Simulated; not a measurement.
# GaSiH2 (doublet): PBE, r2SCAN, PBE0, B3LYP, wB97M-V, B2PLYP, RPA-PBE over vertical spin and charge gaps, cc-pVDZ, part 2 of 3

Gaussian basis; cc-pVDZ, all electrons in the functionals, frozen cores in the correlation of double hybrids and RPA.

## (13) PBE0, charge 1, triplet

Input file in.yaml:

```yaml
crystal:
  periodic: [false, false, false]
  atoms:
    - {symbol: Si, position_ang: [0.000000, 0.000000, 1.746816]}
    - {symbol: Ga, position_ang: [0.000000, 0.000000, -0.780395]}
    - {symbol: H, position_ang: [0.000000, -1.193304, 2.654570]}
    - {symbol: H, position_ang: [0.000000, 1.193304, 2.654570]}
basis:
  gaussian: {orbitals: cc-pVDZ}
total_charge: 1
magnetization: {spin_polarized: true, initial_magnetization: 2}
hamiltonian: {xc: {name: PBE0}}
output: {orbitals: {seedname: orbitals}}
```

Launch:

```sh
dft run in.yaml --threads 1 --pin off --events-out ev --progress --plain --max-ram 2560MiB --backend cpu
```

The log of the run, cut to the lines that bear on the results:

```text
Functional definition: PBE0
  name "PBE0"
  cite "Adamo & Barone, J. Chem. Phys. 110, 6158 (1999) doi:10.1063/1.478522"
  cite "Perdew, Burke & Ernzerhof, Phys. Rev. Lett. 77, 3865 (1996) doi:10.1103/PhysRevLett.77.3865"
  parent pbe
[...]
593 factors; integrals over basis functions are off by at most 1.4e-3 eV
[...]
mean field -60267.33931391 eV, -2214.7838691164 hartree, gradient 5.1e-5 eV, S^2 2.009049; 0 other end points of the search recorded, 0 dependent functions left out
reference -60267.33934213 eV, -2214.7838701535 hartree; 24, 22 occupied and 31, 33 virtual orbitals, 593 factors
Total energy: -60267.33934213 eV, -2214.7838701535 hartree
```

Run time: 1.9 s. Hardware: 1 thread of AMD EPYC 7R13, shared host.

From the report: ⟨S²⟩ of the determinant 2.009 (pure triplet: 2.00).

From charge 0, doublet: +8.019 eV.

Orbitals, density, ELF and potential are computed afterwards from the orbital file.

Frontier orbitals at PBE0/cc-pVDZ (alpha spin), with the share of their density that lies nearest to each atom:

```
orbital  energy (eV)                                    lies on
   HOMO       -11.46  Si1 61 %; Ga2 23 %; H3, H4 about 8 % each
   LUMO        -8.12                          Ga2 84 %; Si1 8 %
```

ELF in a plane through or near 4 of the atoms.

Ten even steps from ' ' (0.00) to '@' (1.00):
```
                                                        
                                                        
                                                        
                              --====--                  
                          ..==@@@@@@@@**..              
      ::==++==::..        --##@@@@@@@@@@**              
    ..**##**==::::........++%%@@@@@@@@@@##              
  ..**%%##--::::::::----==++%%@@@@@@@@@@**              
  ==%%%%++::::==--::==**==..::==##@@%%++..              
  **@@##==::**++**::==##--**%%==..==::                  
  **@@##==::**++++::==##--++##==..==::                  
  ==%%%%++::::==::::==**==....--%%@@@@++..              
  ..**%%##--::::::::----==++%%@@@@@@@@@@**              
    ..**##++==::::........++%%@@@@@@@@@@##              
      ::====--::..        --##@@@@@@@@@@**              
                          ..==%%@@@@@@**..              
                              --==++--                  
                                                        
                                                        
                                                        
```
The map spans 9.9 Å across and 7.6 Å up, centred on the molecule. Atoms in the plane (x, y in Å): Si1 (0.2, 0.0), Ga2 (-2.3, 0.0), H3 (1.1, -1.2), H4 (1.1, 1.2).

log10 of the density (e/Å³) in the same plane.

Values, 10 rows by 14 columns:
```
-4.0 -4.0 -4.0 -4.0 -4.0 -4.0 -4.0 -4.0 -4.0 -4.0 -4.0 -4.0 -4.0 -4.0
-4.0 -4.0 -4.0 -3.9 -3.9 -3.7 -3.4 -3.1 -2.9 -3.1 -3.7 -4.0 -4.0 -4.0
-4.0 -3.4 -2.8 -2.5 -2.5 -2.6 -2.3 -1.8 -1.4 -1.7 -2.6 -3.6 -4.0 -4.0
-3.5 -2.6 -1.8 -1.4 -1.4 -1.6 -1.4 -0.8 -0.2 -0.7 -2.0 -3.2 -4.0 -4.0
-3.0 -1.9 -0.9  0.2  0.4 -0.6 -0.5  0.1 -0.1 -0.7 -2.0 -3.1 -4.0 -4.0
-2.9 -1.8 -0.7  1.2  1.5 -0.4 -0.3  1.6 -0.3 -1.0 -2.1 -3.1 -4.0 -4.0
-3.2 -2.2 -1.3 -0.7 -0.7 -1.0 -0.9 -0.4  0.1 -0.5 -1.9 -3.1 -4.0 -4.0
-3.7 -2.9 -2.2 -1.8 -1.8 -2.0 -1.8 -1.2 -0.6 -1.1 -2.2 -3.3 -4.0 -4.0
-4.0 -3.9 -3.4 -3.2 -3.2 -3.1 -2.8 -2.4 -2.2 -2.4 -3.1 -4.0 -4.0 -4.0
-4.0 -4.0 -4.0 -4.0 -4.0 -4.0 -3.8 -3.5 -3.4 -3.6 -4.0 -4.0 -4.0 -4.0
```
The map spans 9.9 Å across and 7.6 Å up, centred on the molecule. Atoms in the plane (x, y in Å): Si1 (0.2, 0.0), Ga2 (-2.3, 0.0), H3 (1.1, -1.2), H4 (1.1, 1.2).

On the surface of density 0.002 e/bohr³ the electrostatic potential runs from 4.44 to 7.72 V.

The spin density lies nearest to Si1 49 %; Ga2 37 %; H3, H4 about 7 % each.

## (14) B3LYP, charge 0, doublet

in.yaml: that of step 13 with these lines changed.

```diff
@@ -9,5 +9,3 @@
   gaussian: {orbitals: cc-pVDZ}
-total_charge: 1
-magnetization: {spin_polarized: true, initial_magnetization: 2}
-hamiltonian: {xc: {name: PBE0}}
-output: {orbitals: {seedname: orbitals}}
+magnetization: {spin_polarized: true, initial_magnetization: 1}
+hamiltonian: {xc: {name: B3LYP}}
```

The command is unchanged.

The log of the run, cut to the lines that bear on the results:

```text
Functional definition: B3LYP
  name "B3LYP"
  cite "Stephens, Devlin, Chabalowski & Frisch, J. Phys. Chem. 98, 11623 (1994) doi:10.1021/j100096a001"
  cite "Becke, Phys. Rev. A 38, 3098 (1988) doi:10.1103/PhysRevA.38.3098"
  cite "Lee, Yang & Parr, Phys. Rev. B 37, 785 (1988) doi:10.1103/PhysRevB.37.785"
  cite "Vosko, Wilk & Nusair, Can. J. Phys. 58, 1200 (1980) doi:10.1139/p80-159"
[...]
593 factors; integrals over basis functions are off by at most 1.4e-3 eV
[...]
mean field -60287.65778395 eV, -2215.5305591181 hartree, gradient 8.6e-5 eV, S^2 0.754406; 1 other end points of the search recorded, 0 dependent functions left out
reference -60287.65799675 eV, -2215.5305669382 hartree; 24, 23 occupied and 31, 32 virtual orbitals, 593 factors
Total energy: -60287.65799675 eV, -2215.5305669382 hartree
```

Run time: 1.9 s. Hardware: 1 thread of AMD EPYC 7R13, shared host.

From the report: ⟨S²⟩ of the determinant 0.754 (pure doublet: 0.75).

## (15) B3LYP, charge 0, quartet

in.yaml: that of step 14 with these lines changed.

```diff
@@ -9,3 +9,3 @@
   gaussian: {orbitals: cc-pVDZ}
-magnetization: {spin_polarized: true, initial_magnetization: 1}
+magnetization: {spin_polarized: true, initial_magnetization: 3}
 hamiltonian: {xc: {name: B3LYP}}
```

Launched as before.

The log of the run, cut to the lines that bear on the results:

```text
Functional definition: B3LYP
  name "B3LYP"
  cite "Stephens, Devlin, Chabalowski & Frisch, J. Phys. Chem. 98, 11623 (1994) doi:10.1021/j100096a001"
  cite "Becke, Phys. Rev. A 38, 3098 (1988) doi:10.1103/PhysRevA.38.3098"
  cite "Lee, Yang & Parr, Phys. Rev. B 37, 785 (1988) doi:10.1103/PhysRevB.37.785"
  cite "Vosko, Wilk & Nusair, Can. J. Phys. 58, 1200 (1980) doi:10.1139/p80-159"
[...]
593 factors; integrals over basis functions are off by at most 1.4e-3 eV
[...]
mean field -60285.67449731 eV, -2215.4576746784 hartree, gradient 1.9e-5 eV, S^2 3.754882; 1 other end points of the search recorded, 0 dependent functions left out
reference -60285.67471324 eV, -2215.4576826137 hartree; 25, 22 occupied and 30, 33 virtual orbitals, 593 factors
Total energy: -60285.67471324 eV, -2215.4576826137 hartree
```

It took 2.1 s on 1 thread of AMD EPYC 7R13, shared host.

From the report: ⟨S²⟩ of the determinant 3.755 (pure quartet: 3.75).

From charge 0, doublet: +1.983 eV.

## (16) B3LYP, charge 1, singlet

in.yaml: that of step 15 with these lines changed.

```diff
@@ -9,3 +9,4 @@
   gaussian: {orbitals: cc-pVDZ}
-magnetization: {spin_polarized: true, initial_magnetization: 3}
+total_charge: 1
+magnetization: {spin_polarized: true, initial_magnetization: 0}
 hamiltonian: {xc: {name: B3LYP}}
```

Same command.

The log of the run, cut to the lines that bear on the results:

```text
Functional definition: B3LYP
  name "B3LYP"
  cite "Stephens, Devlin, Chabalowski & Frisch, J. Phys. Chem. 98, 11623 (1994) doi:10.1021/j100096a001"
  cite "Becke, Phys. Rev. A 38, 3098 (1988) doi:10.1103/PhysRevA.38.3098"
  cite "Lee, Yang & Parr, Phys. Rev. B 37, 785 (1988) doi:10.1103/PhysRevB.37.785"
  cite "Vosko, Wilk & Nusair, Can. J. Phys. 58, 1200 (1980) doi:10.1139/p80-159"
[...]
593 factors; integrals over basis functions are off by at most 1.4e-3 eV
[...]
mean field -60280.26292530 eV, -2215.2588030750 hartree, gradient 4.8e-6 eV, S^2 0.038718; 4 other end points of the search recorded, 0 dependent functions left out
reference -60280.26314062 eV, -2215.2588109880 hartree; 23, 23 occupied and 32, 32 virtual orbitals, 593 factors
Total energy: -60280.26314062 eV, -2215.2588109880 hartree
```

It took 5.5 s on 1 thread of AMD EPYC 7R13, shared host.

From the report: ⟨S²⟩ of the determinant 0.039 (pure singlet: 0.00).

From charge 0, doublet: +7.395 eV.

## (17) B3LYP, charge 1, triplet

in.yaml: that of step 16 with these lines changed.

```diff
@@ -10,3 +10,3 @@
 total_charge: 1
-magnetization: {spin_polarized: true, initial_magnetization: 0}
+magnetization: {spin_polarized: true, initial_magnetization: 2}
 hamiltonian: {xc: {name: B3LYP}}
```

Same command.

The log of the run, cut to the lines that bear on the results:

```text
Functional definition: B3LYP
  name "B3LYP"
  cite "Stephens, Devlin, Chabalowski & Frisch, J. Phys. Chem. 98, 11623 (1994) doi:10.1021/j100096a001"
  cite "Becke, Phys. Rev. A 38, 3098 (1988) doi:10.1103/PhysRevA.38.3098"
  cite "Lee, Yang & Parr, Phys. Rev. B 37, 785 (1988) doi:10.1103/PhysRevB.37.785"
  cite "Vosko, Wilk & Nusair, Can. J. Phys. 58, 1200 (1980) doi:10.1139/p80-159"
[...]
593 factors; integrals over basis functions are off by at most 1.4e-3 eV
[...]
mean field -60279.53689527 eV, -2215.2321219637 hartree, gradient 6.1e-5 eV, S^2 2.005786; 0 other end points of the search recorded, 0 dependent functions left out
reference -60279.53711074 eV, -2215.2321298820 hartree; 24, 22 occupied and 31, 33 virtual orbitals, 593 factors
Total energy: -60279.53711074 eV, -2215.2321298820 hartree
```

Run time: 1.8 s. Hardware: 1 thread of AMD EPYC 7R13, shared host.

From the report: ⟨S²⟩ of the determinant 2.006 (pure triplet: 2.00).

From charge 0, doublet: +8.121 eV.

## (18) wB97M-V, charge 0, doublet

in.yaml: that of step 17 with these lines changed.

```diff
@@ -9,4 +9,4 @@
   gaussian: {orbitals: cc-pVDZ}
-total_charge: 1
-magnetization: {spin_polarized: true, initial_magnetization: 2}
-hamiltonian: {xc: {name: B3LYP}}
+magnetization: {spin_polarized: true, initial_magnetization: 1}
+hamiltonian: {xc: {name: wB97M-V}}
+output: {orbitals: {seedname: orbitals}}
```

Launched as before.

The log of the run, cut to the lines that bear on the results:

```text
Functional definition: wB97M-V
  name "wB97M-V"
  cite "Mardirossian & Head-Gordon, J. Chem. Phys. 144, 214110 (2016) doi:10.1063/1.4952647"
  cite "Becke, J. Chem. Phys. 107, 8554 (1997) doi:10.1063/1.475007"
  cite "Vydrov & Van Voorhis, J. Chem. Phys. 133, 244103 (2010) doi:10.1063/1.3521275"
  # Of w^i u^j: cxij and so on, Table III.
[...]
  gx(w, u) = 1 - cx + cx01*u + cx10*w
[...]
593 factors; integrals over basis functions are off by at most 1.4e-3 eV
185 factors; integrals over basis functions are off by at most 1.1e-5 eV
[...]
mean field -60281.94469057 eV, -2215.3206068089 hartree, gradient 8.0e-5 eV, S^2 0.752367; 3 other end points of the search recorded, 0 dependent functions left out
reference -60281.94472725 eV, -2215.3206081569 hartree; 24, 23 occupied and 31, 32 virtual orbitals, 593 factors
Total energy: -60281.94472725 eV, -2215.3206081569 hartree
```

Run time: 8.5 s. Hardware: 1 thread of AMD EPYC 7R13, shared host; peak memory 0.27 GiB.

From the report: ⟨S²⟩ of the determinant 0.752 (pure doublet: 0.75).

## (19) wB97M-V, charge 0, quartet

in.yaml: that of step 18 with these lines changed.

```diff
@@ -9,3 +9,3 @@
   gaussian: {orbitals: cc-pVDZ}
-magnetization: {spin_polarized: true, initial_magnetization: 1}
+magnetization: {spin_polarized: true, initial_magnetization: 3}
 hamiltonian: {xc: {name: wB97M-V}}
```

Launched as before.

The log of the run, cut to the lines that bear on the results:

```text
Functional definition: wB97M-V
  name "wB97M-V"
  cite "Mardirossian & Head-Gordon, J. Chem. Phys. 144, 214110 (2016) doi:10.1063/1.4952647"
  cite "Becke, J. Chem. Phys. 107, 8554 (1997) doi:10.1063/1.475007"
  cite "Vydrov & Van Voorhis, J. Chem. Phys. 133, 244103 (2010) doi:10.1063/1.3521275"
  # Of w^i u^j: cxij and so on, Table III.
[...]
  gx(w, u) = 1 - cx + cx01*u + cx10*w
[...]
593 factors; integrals over basis functions are off by at most 1.4e-3 eV
185 factors; integrals over basis functions are off by at most 1.1e-5 eV
[...]
mean field -60279.97769200 eV, -2215.2483209444 hartree, gradient 6.1e-6 eV, S^2 3.757292; 1 other end points of the search recorded, 0 dependent functions left out
reference -60279.97772784 eV, -2215.2483222617 hartree; 25, 22 occupied and 30, 33 virtual orbitals, 593 factors
Total energy: -60279.97772784 eV, -2215.2483222617 hartree
```

Wall time 9 s (1 thread of AMD EPYC 7R13, shared host); peak memory 0.28 GiB.

From the report: ⟨S²⟩ of the determinant 3.757 (pure quartet: 3.75).

From charge 0, doublet: +1.967 eV.

## (20) wB97M-V, charge 1, singlet

in.yaml: that of step 19 with these lines changed.

```diff
@@ -9,4 +9,5 @@
   gaussian: {orbitals: cc-pVDZ}
-magnetization: {spin_polarized: true, initial_magnetization: 3}
+total_charge: 1
+magnetization: {spin_polarized: true, initial_magnetization: 0}
 hamiltonian: {xc: {name: wB97M-V}}
-output: {orbitals: {seedname: orbitals}}
+output: {forces: true, orbitals: {seedname: orbitals}}
```

Launched as before.

The log of the run, cut to the lines that bear on the results:

```text
Functional definition: wB97M-V
  name "wB97M-V"
  cite "Mardirossian & Head-Gordon, J. Chem. Phys. 144, 214110 (2016) doi:10.1063/1.4952647"
  cite "Becke, J. Chem. Phys. 107, 8554 (1997) doi:10.1063/1.475007"
  cite "Vydrov & Van Voorhis, J. Chem. Phys. 133, 244103 (2010) doi:10.1063/1.3521275"
  # Of w^i u^j: cxij and so on, Table III.
[...]
  gx(w, u) = 1 - cx + cx01*u + cx10*w
[...]
Total energy: -60274.76286038 eV, -2215.0566794172 hartree
Atom 0 at     0.000000     0.000000     1.746816 Å, force    -0.000000     0.000000     1.983844 eV/Å
Atom 1 at     0.000000     0.000000    -0.780395 Å, force    -0.000000    -0.000000    -2.059591 eV/Å
Atom 2 at     0.000000    -1.193304     2.654570 Å, force     0.000000     0.055928     0.037873 eV/Å
Atom 3 at     0.000000     1.193304     2.654570 Å, force    -0.000000    -0.055928     0.037873 eV/Å
Dipole moment:     0.000000     0.000000     0.546132 e Å
```

Wall time 8 s (1 thread of AMD EPYC 7R13, shared host); peak memory 0.27 GiB.

From the report: ⟨S²⟩ of the determinant 0.000 (pure singlet: 0.00).

From charge 0, doublet: +7.182 eV.

## (21) wB97M-V, charge 1, triplet

in.yaml: that of step 20 with these lines changed.

```diff
@@ -10,4 +10,4 @@
 total_charge: 1
-magnetization: {spin_polarized: true, initial_magnetization: 0}
+magnetization: {spin_polarized: true, initial_magnetization: 2}
 hamiltonian: {xc: {name: wB97M-V}}
-output: {forces: true, orbitals: {seedname: orbitals}}
+output: {orbitals: {seedname: orbitals}}
```

Launched as before.

The log of the run, cut to the lines that bear on the results:

```text
Functional definition: wB97M-V
  name "wB97M-V"
  cite "Mardirossian & Head-Gordon, J. Chem. Phys. 144, 214110 (2016) doi:10.1063/1.4952647"
  cite "Becke, J. Chem. Phys. 107, 8554 (1997) doi:10.1063/1.475007"
  cite "Vydrov & Van Voorhis, J. Chem. Phys. 133, 244103 (2010) doi:10.1063/1.3521275"
  # Of w^i u^j: cxij and so on, Table III.
[...]
  gx(w, u) = 1 - cx + cx01*u + cx10*w
[...]
593 factors; integrals over basis functions are off by at most 1.4e-3 eV
185 factors; integrals over basis functions are off by at most 1.1e-5 eV
[...]
mean field -60273.84925764 eV, -2215.0231051360 hartree, gradient 3.4e-5 eV, S^2 2.008414; 0 other end points of the search recorded, 0 dependent functions left out
reference -60273.84929560 eV, -2215.0231065307 hartree; 24, 22 occupied and 31, 33 virtual orbitals, 593 factors
Total energy: -60273.84929560 eV, -2215.0231065307 hartree
```

Run time: 7 s. Hardware: 1 thread of AMD EPYC 7R13, shared host; peak memory 0.27 GiB.

From the report: ⟨S²⟩ of the determinant 2.008 (pure triplet: 2.00).

From charge 0, doublet: +8.095 eV.

## (22) B2PLYP, charge 0, doublet

in.yaml: that of step 21 with these lines changed.

```diff
@@ -9,5 +9,4 @@
   gaussian: {orbitals: cc-pVDZ}
-total_charge: 1
-magnetization: {spin_polarized: true, initial_magnetization: 2}
-hamiltonian: {xc: {name: wB97M-V}}
-output: {orbitals: {seedname: orbitals}}
+magnetization: {spin_polarized: true, initial_magnetization: 1}
+hamiltonian: {xc: {name: B2PLYP}}
+correlation: {electrons: outside_noble_gas}
```

Launched as before.

The log of the run, cut to the lines that bear on the results:

```text
Functional definition: B2PLYP
  name "B2PLYP"
  cite "Grimme, J. Chem. Phys. 124, 034108 (2006) doi:10.1063/1.2148954"
  cite "Becke, Phys. Rev. A 38, 3098 (1988) doi:10.1103/PhysRevA.38.3098"
  cite "Lee, Yang & Parr, Phys. Rev. B 37, 785 (1988) doi:10.1103/PhysRevB.37.785"
[...]
593 factors; integrals over basis functions are off by at most 1.4e-3 eV
[...]
mean field -60269.46419112 eV, -2214.8619569136 hartree, gradient 1.7e-6 eV, S^2 0.758451; 4 other end points of the search recorded, 0 dependent functions left out
19 core orbitals not correlated: weight in the atoms' cores, before any rotation towards them, 0.999 or more for the frozen orbitals, at most 0.000 for the correlated occupied ones
reference -60269.46432626 eV, -2214.8619618798 hartree; 5, 4 occupied and 31, 32 virtual orbitals, 593 factors
second order -4.55736499 eV of doubles, -0.00000000 eV of singles
Total energy: -60270.69481480 eV, -2214.9071814998 hartree
```

Run time: 2.8 s. Hardware: 1 thread of AMD EPYC 7R13, shared host.

From the report: ⟨S²⟩ of the determinant 0.758 (pure doublet: 0.75).

## (23) B2PLYP, charge 0, quartet

in.yaml: that of step 22 with these lines changed.

```diff
@@ -9,3 +9,3 @@
   gaussian: {orbitals: cc-pVDZ}
-magnetization: {spin_polarized: true, initial_magnetization: 1}
+magnetization: {spin_polarized: true, initial_magnetization: 3}
 hamiltonian: {xc: {name: B2PLYP}}
```

Same command.

The log of the run, cut to the lines that bear on the results:

```text
Functional definition: B2PLYP
  name "B2PLYP"
  cite "Grimme, J. Chem. Phys. 124, 034108 (2006) doi:10.1063/1.2148954"
  cite "Becke, Phys. Rev. A 38, 3098 (1988) doi:10.1103/PhysRevA.38.3098"
  cite "Lee, Yang & Parr, Phys. Rev. B 37, 785 (1988) doi:10.1103/PhysRevB.37.785"
[...]
593 factors; integrals over basis functions are off by at most 1.4e-3 eV
[...]
mean field -60267.70441300 eV, -2214.7972862606 hartree, gradient 3.4e-6 eV, S^2 3.762595; 2 other end points of the search recorded, 0 dependent functions left out
19 core orbitals not correlated: weight in the atoms' cores, before any rotation towards them, 0.999 or more for the frozen orbitals, at most 0.001 for the correlated occupied ones
reference -60267.70454979 eV, -2214.7972912873 hartree; 6, 3 occupied and 30, 33 virtual orbitals, 593 factors
second order -4.09597275 eV of doubles, -0.00000000 eV of singles
Total energy: -60268.81046243 eV, -2214.8379328273 hartree
```

Run time: 2.4 s. Hardware: 1 thread of AMD EPYC 7R13, shared host.

From the report: ⟨S²⟩ of the determinant 3.763 (pure quartet: 3.75).

From charge 0, doublet: +1.884 eV.

## (24) B2PLYP, charge 1, singlet

in.yaml: that of step 23 with these lines changed.

```diff
@@ -9,3 +9,4 @@
   gaussian: {orbitals: cc-pVDZ}
-magnetization: {spin_polarized: true, initial_magnetization: 3}
+total_charge: 1
+magnetization: {spin_polarized: true, initial_magnetization: 0}
 hamiltonian: {xc: {name: B2PLYP}}
```

The command is unchanged.

The log of the run, cut to the lines that bear on the results:

```text
Functional definition: B2PLYP
  name "B2PLYP"
  cite "Grimme, J. Chem. Phys. 124, 034108 (2006) doi:10.1063/1.2148954"
  cite "Becke, Phys. Rev. A 38, 3098 (1988) doi:10.1103/PhysRevA.38.3098"
  cite "Lee, Yang & Parr, Phys. Rev. B 37, 785 (1988) doi:10.1103/PhysRevB.37.785"
[...]
593 factors; integrals over basis functions are off by at most 1.4e-3 eV
[...]
mean field -60262.36180772 eV, -2214.6009491376 hartree, gradient 2.1e-6 eV, S^2 0.162128; 6 other end points of the search recorded, 0 dependent functions left out
19 core orbitals not correlated: weight in the atoms' cores, before any rotation towards them, 0.999 or more for the frozen orbitals, at most 0.001 for the correlated occupied ones
reference -60262.36194494 eV, -2214.6009541805 hartree; 4, 4 occupied and 32, 32 virtual orbitals, 593 factors
second order -3.97021460 eV of doubles, -0.00000000 eV of singles
Total energy: -60263.43390288 eV, -2214.6403479082 hartree
```

Run time: 5 s. Hardware: 1 thread of AMD EPYC 7R13, shared host.

From the report: ⟨S²⟩ of the determinant 0.162 (pure singlet: 0.00).

From charge 0, doublet: +7.261 eV.

## (25) B2PLYP, charge 1, triplet

in.yaml: that of step 24 with these lines changed.

```diff
@@ -10,3 +10,3 @@
 total_charge: 1
-magnetization: {spin_polarized: true, initial_magnetization: 0}
+magnetization: {spin_polarized: true, initial_magnetization: 2}
 hamiltonian: {xc: {name: B2PLYP}}
```

Launched as before.

The log of the run, cut to the lines that bear on the results:

```text
Functional definition: B2PLYP
  name "B2PLYP"
  cite "Grimme, J. Chem. Phys. 124, 034108 (2006) doi:10.1063/1.2148954"
  cite "Becke, Phys. Rev. A 38, 3098 (1988) doi:10.1103/PhysRevA.38.3098"
  cite "Lee, Yang & Parr, Phys. Rev. B 37, 785 (1988) doi:10.1103/PhysRevB.37.785"
[...]
593 factors; integrals over basis functions are off by at most 1.4e-3 eV
[...]
mean field -60261.72638674 eV, -2214.5775978473 hartree, gradient 9.7e-6 eV, S^2 2.015168; 0 other end points of the search recorded, 0 dependent functions left out
19 core orbitals not correlated: weight in the atoms' cores, before any rotation towards them, 0.999 or more for the frozen orbitals, at most 0.001 for the correlated occupied ones
reference -60261.72652310 eV, -2214.5776028586 hartree; 5, 3 occupied and 31, 33 virtual orbitals, 593 factors
second order -3.77291151 eV of doubles, -0.00000000 eV of singles
Total energy: -60262.74520921 eV, -2214.6150388826 hartree
```

It took 1.7 s on 1 thread of AMD EPYC 7R13, shared host.

From the report: ⟨S²⟩ of the determinant 2.015 (pure triplet: 2.00).

From charge 0, doublet: +7.950 eV.

(Continued in part 3 of 3.)
